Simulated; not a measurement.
# BN: a line through a two-coordinate scan, part 3 of 3

How does the energy of BN (R3m, No. 160; 4 atoms in the cell) vary with equal normal strain along x and y, at amplitude of mode 4 (35 cm⁻¹) = −0.145 Å?

DFT PBEsol, scalar-relativistic, plane waves, PAW. Earlier steps stand in the parts before.

## Step 6: Grid point (−0.145 Å, 0.00 %)

The input, input.yaml:

```yaml
crystal:
  lattice:
    - [1.2521496962, -2.1687868925, 0.0]
    - [2.5042993924, 0.0, 0.0]
    - [1.2521496962, -0.7229289642, 6.9808187488]
  atoms:
    - { symbol: B, position: [0.5579713704, 0.5001907383, 0.4994277822] }
    - { symbol: B, position: [-0.0575920687, 0.0001885635, 0.9994343126] }
    - { symbol: "N", position: [0.8912767487, 0.8335949235, 0.4992152197] }
    - { symbol: "N", position: [0.2759109495, 0.3335927747, 0.9992216855] }
basis:
  ecutwfc: 520.0
kpoints:
  mp_grid: { grid: [12, 12, 10] }
hamiltonian:
  xc: pbesol
scf:
  occupations: { method: gaussian, width: 0.05 }
output:
  forces: true
  stress: true
  eigenvalues: true
```

Run with:

```sh
$ dft run input.yaml --threads 1 --pin off --max-ram 2048MiB --backend cpu --events-out ev --progress --plain --runs-dir out
```

Log (excerpt; [...] marks lines left out):

```text
[...]
SCF converged after 6 iterations
Free energy (F): -1067.568795 eV
[...]
E sigma→0 (E₀):  -1067.568795 eV
Fermi energy:    6.297848 eV
[...]
--- Forces (eV/Å), atoms counted from 1 ---
  atom   1  B     -0.00422297     0.00602229    -0.00311590
  atom   2  B      0.00310825    -0.00667585    -0.00311752
  atom   3  N     -0.00327891     0.00697121     0.00311518
  atom   4  N      0.00439372    -0.00631779     0.00311679
[...]
--- Stress (GPa, compression-positive) ---
       -0.039106       0.013397      -0.072331
        0.013397      -0.054546      -0.041769
       -0.072331      -0.041769       0.128027
  P = ⅓ Tr σ = 0.0115 GPa (0.115 kbar)
--- Band table (eV; the first three rows and the last of 724) ---
  k-point 0: bands = ["-13.5663", "-13.3621", "-1.9310", "-0.2429", "2.8398", "2.8407", "2.8515", "2.8526", "8.9273", "13.6931", "15.6996", "15.7034"]
[...]
```

Run time: 20 s. Hardware: 1 thread of Intel Xeon 6975P-C (Granite Rapids), shared host; peak memory 0.8 GiB.

Energy on the map's scale: 0.0023 eV.

## Step 7: Point (−0.145 Å, 1.33 %)

input.yaml, as its differences from that of step 6:

```diff
@@ -2,5 +2,5 @@
   lattice:
-    - [1.2521496962, -2.1687868925, 0.0]
-    - [2.5042993924, 0.0, 0.0]
-    - [1.2521496962, -0.7229289642, 6.9808187488]
+    - [1.2688032872, -2.1976317582, 0.0]
+    - [2.5376065743, 0.0, 0.0]
+    - [1.2688032872, -0.7325439194, 6.9808187488]
   atoms:
```

Run with:

```sh
$ dft run input.yaml --threads 1 --pin off --max-ram 2048MiB --backend cpu --events-out ev --progress --plain --runs-dir out
```

Log (excerpt; [...] marks lines left out):

```text
Warning: the atoms were moved onto the symmetric positions of the space group found under crystal.symmetry.tolerance 1.0e-5 (fractional; no operation is sought that the atoms, as they stand in a round, miss by more than twice it, and no atom is moved by as much as it), and the run uses [...]
Warning: crystal.symmetry: narrowed to the stabiliser of the k-point mesh — unitary ops 2 → 1; excluded 1 operation that carries a point of the 12×12×10 mesh (shift [0, 0, 0]) off the mesh (the run samples exactly the mesh kpoints.mp_grid names, as under crystal.symmetry.detect: false, [...]
Warning: RAYON_NUM_THREADS=1 ignored (pool sized by the plan → 1); use --threads N
[...]
Pseudopotentials: kind: paw
[...]
SCF converged after 6 iterations
Free energy (F): -1067.526786 eV
[...]
E sigma→0 (E₀):  -1067.526786 eV
Fermi energy:    6.037748 eV
[...]
--- Forces (eV/Å), atoms counted from 1 ---
  atom   1  B     -0.00374124     0.00507057    -0.00176002
  atom   2  B      0.00252470    -0.00578241    -0.00176551
  atom   3  N     -0.00424175     0.00875604     0.00176500
  atom   4  N      0.00545832    -0.00804439     0.00176364
[...]
--- Stress (GPa, compression-positive) ---
      -12.896156       0.014133      -0.074897
        0.014133     -12.912453      -0.043261
       -0.074897      -0.043261       0.111117
  P = ⅓ Tr σ = -8.5658 GPa (-85.658 kbar)
--- Band table (eV; the first three rows and the last of 724) ---
  k-point 0: bands = ["-13.5571", "-13.3500", "-1.9608", "-0.2485", "2.5739", "2.5749", "2.5862", "2.5874", "8.7065", "13.3724", "15.1495", "15.1535"]
[...]
```

Run time: 22 s. Hardware: 1 thread of Intel Xeon 6975P-C (Granite Rapids), shared host; peak memory 0.81 GiB.

Energy on the map's scale: 0.044 eV.

## Step 8: Point (−0.145 Å, 2.67 %)

input.yaml, as its differences from that of step 7:

```diff
@@ -2,5 +2,5 @@
   lattice:
-    - [1.2688032872, -2.1976317582, 0.0]
-    - [2.5376065743, 0.0, 0.0]
-    - [1.2688032872, -0.7325439194, 6.9808187488]
+    - [1.2855820931, -2.2266935025, 0.0]
+    - [2.5711641862, 0.0, 0.0]
+    - [1.2855820931, -0.7422311675, 6.9808187488]
   atoms:
```

Run with:

```sh
$ dft run input.yaml --threads 1 --pin off --max-ram 2048MiB --backend cpu --events-out ev --progress --plain --runs-dir out
```

Log (excerpt; [...] marks lines left out):

```text
[...]
SCF converged after 6 iterations
Free energy (F): -1067.405694 eV
[...]
E sigma→0 (E₀):  -1067.405694 eV
Fermi energy:    5.783938 eV
[...]
--- Forces (eV/Å), atoms counted from 1 ---
  atom   1  B     -0.00329298     0.00416954    -0.00014802
  atom   2  B      0.00196807    -0.00494287    -0.00014917
  atom   3  N     -0.00519064     0.01052413     0.00014896
  atom   4  N      0.00651539    -0.00975094     0.00015481
[...]
--- Stress (GPa, compression-positive) ---
      -24.245234       0.014882      -0.077458
        0.014882     -24.262414      -0.044731
       -0.077458      -0.044731       0.090008
  P = ⅓ Tr σ = -16.1392 GPa (-161.392 kbar)
--- Band table (eV; the first three rows and the last of 724) ---
  k-point 0: bands = ["-13.5465", "-13.3366", "-1.9913", "-0.2557", "2.3187", "2.3198", "2.3317", "2.3331", "8.4765", "13.0390", "14.4203", "14.6146"]
[...]
```

Wall time 20 s (1 thread of Intel Xeon 6975P-C (Granite Rapids), shared host); peak memory 0.82 GiB.

Energy on the map's scale: 0.165 eV.

## Step 9: Grid point (−0.145 Å, 4.00 %)

input.yaml, as its differences from that of step 8:

```diff
@@ -2,5 +2,5 @@
   lattice:
-    - [1.2855820931, -2.2266935025, 0.0]
-    - [2.5711641862, 0.0, 0.0]
-    - [1.2855820931, -0.7422311675, 6.9808187488]
+    - [1.302235684, -2.2555383682, 0.0]
+    - [2.6044713681, 0.0, 0.0]
+    - [1.302235684, -0.7518461227, 6.9808187488]
   atoms:
```

Run with:

```sh
$ dft run input.yaml --threads 1 --pin off --max-ram 2048MiB --backend cpu --events-out ev --progress --plain --runs-dir out
```

Log (excerpt; [...] marks lines left out):

```text
[...]
SCF converged after 6 iterations
Free energy (F): -1067.215144 eV
[...]
E sigma→0 (E₀):  -1067.215144 eV
Fermi energy:    5.539809 eV
[...]
--- Forces (eV/Å), atoms counted from 1 ---
  atom   1  B     -0.00288180     0.00332812     0.00169001
  atom   2  B      0.00144443    -0.00416520     0.00168571
  atom   3  N     -0.00611420     0.01225263    -0.00168184
  atom   4  N      0.00755120    -0.01141597    -0.00168470
[...]
--- Stress (GPa, compression-positive) ---
      -34.078032       0.015656      -0.079954
        0.015656     -34.096090      -0.046171
       -0.079954      -0.046171       0.064930
  P = ⅓ Tr σ = -22.7031 GPa (-227.031 kbar)
--- Band table (eV; the first three rows and the last of 724) ---
  k-point 0: bands = ["-13.5351", "-13.3224", "-2.0218", "-0.2643", "2.0773", "2.0785", "2.0911", "2.0925", "8.2386", "12.6986", "13.6185", "14.1014"]
[...]
```

Wall time 19 s (1 thread of Intel Xeon 6975P-C (Granite Rapids), shared host); peak memory 0.84 GiB.

That is 0.356 eV from the zero.

## Step 10: Changing settings: ecutwfc 800 eV, scf.algorithm direct_min, preconditioner local_kerker

input.yaml, as its differences from that of step 9:

```diff
@@ -11,3 +11,3 @@
 basis:
-  ecutwfc: 520.0
+  ecutwfc: "800 eV"
 kpoints:
@@ -18,5 +18,7 @@
   occupations: { method: gaussian, width: 0.05 }
+  algorithm: direct_min
+  mixing: { preconditioner: local_kerker }
 output:
   forces: true
+  eigenvalues: true
   stress: true
-  eigenvalues: true
```

Run with:

```sh
$ dft run input.yaml --threads 1 --pin off --max-ram 2048MiB --backend cpu --events-out ev --progress --plain --runs-dir out
```

Log (excerpt; [...] marks lines left out):

```text
Warning: the atoms were moved onto the symmetric positions of the space group found under crystal.symmetry.tolerance 1.0e-5 (fractional; no operation is sought that the atoms, as they stand in a round, miss by more than twice it, and no atom is moved by as much as it), and the run uses [...]
Warning: crystal.symmetry: narrowed to the stabiliser of the k-point mesh — unitary ops 2 → 1; excluded 1 operation that carries a point of the 12×12×10 mesh (shift [0, 0, 0]) off the mesh (the run samples exactly the mesh kpoints.mp_grid names, as under crystal.symmetry.detect: false, [...]
Warning: RAYON_NUM_THREADS=1 ignored (pool sized by the plan → 1); use --threads N
[...]
Pseudopotentials: kind: paw
[...]
Free energy (F): -1067.217134 eV
[...]
E sigma→0 (E₀):  -1067.217134 eV
Fermi energy:    5.539662 eV
[...]
--- Forces (eV/Å), atoms counted from 1 ---
  atom   1  B     -0.00287762     0.00332664     0.00166228
  atom   2  B      0.00144639    -0.00416017     0.00166306
  atom   3  N     -0.00613253     0.01227556    -0.00152227
  atom   4  N      0.00755969    -0.01144444    -0.00151906
[...]
--- Stress (GPa, compression-positive) ---
      -34.108106       0.015686      -0.079972
        0.015686     -34.126193      -0.046172
       -0.079972      -0.046172       0.065019
  P = ⅓ Tr σ = -22.7231 GPa (-227.231 kbar)
--- Band table (eV; the first three rows and the last of 724) ---
  k-point 0: bands = ["-13.5351", "-13.3225", "-2.0219", "-0.2644", "2.0770", "2.0782", "2.0908", "2.0922", "8.2386", "12.6985", "13.6183", "14.1010"]
[...]
```

It took 66 s on 1 thread of Intel Xeon 6975P-C (Granite Rapids), shared host; peak memory 1.6 GiB.

```tsv
run	ending	energy change	pressure (GPa)	gap (eV)	force (eV/Å)	cycles	time
step 9	converged	0	-22.7	3.91	0.01	6	19 s
variant	converged	-0.5 meV/atom	-22.7	3.91	0.01	4	66 s
```

Changing the cutoff, solver and mixing leaves the energy as it was (-0.5 meV/atom). Cost: 4 SCF cycles against 6, 66 s against 19 s.

## Step 11: What came out

The summary covers parts 1 to 3.

```
equal normal strain along x and y (%)  step  energy (eV)  slope (eV per %)  pressure (GPa)  band gap on the k-mesh (eV)  largest force on an atom (eV/Å)
                                −4.00     3        0.434             −0.23            33.4                         4.38                            0.012
                                −2.67     4        0.188             −0.14            20.9                         4.30                            0.011
                                −1.33     5        0.047             −0.07             9.8                         4.22                            0.009
                                 0.00     6       0.0023              0.00             0.0                         4.15                            0.008
                                 1.33     7        0.044              0.06            −8.6                         4.07                            0.010
                                 2.67     8        0.165              0.12           −16.1                         3.99                            0.012
                                 4.00     9        0.356              0.17           −22.7                         3.91                            0.014
```

Energies count from the relaxed high-symmetry cell. Slopes come from the forces (and the stress, where the cell changes), not from differences of energies.

```tsv
run	outcome
step 10, run with ecutwfc 800 eV, scf.algorithm direct_min, preconditioner local_kerker (against step 9)	-0.5 meV/atom
```

In words: The lowest point of the line is at 0.00 %, 0.0023 eV from the zero. A fit to energies and slopes at the lowest point and its two neighbours puts the minimum at −0.007 %, with a curvature of about 0.049 eV per %². The highest point computed, at −4.00 %, lies 0.432 eV above the lowest. This is one cut through a surface in two coordinates; the map's lowest point lies off it.

These are semilocal Kohn-Sham gaps, which aren't the measured quantity. Such gaps usually fall short of the measured ones.
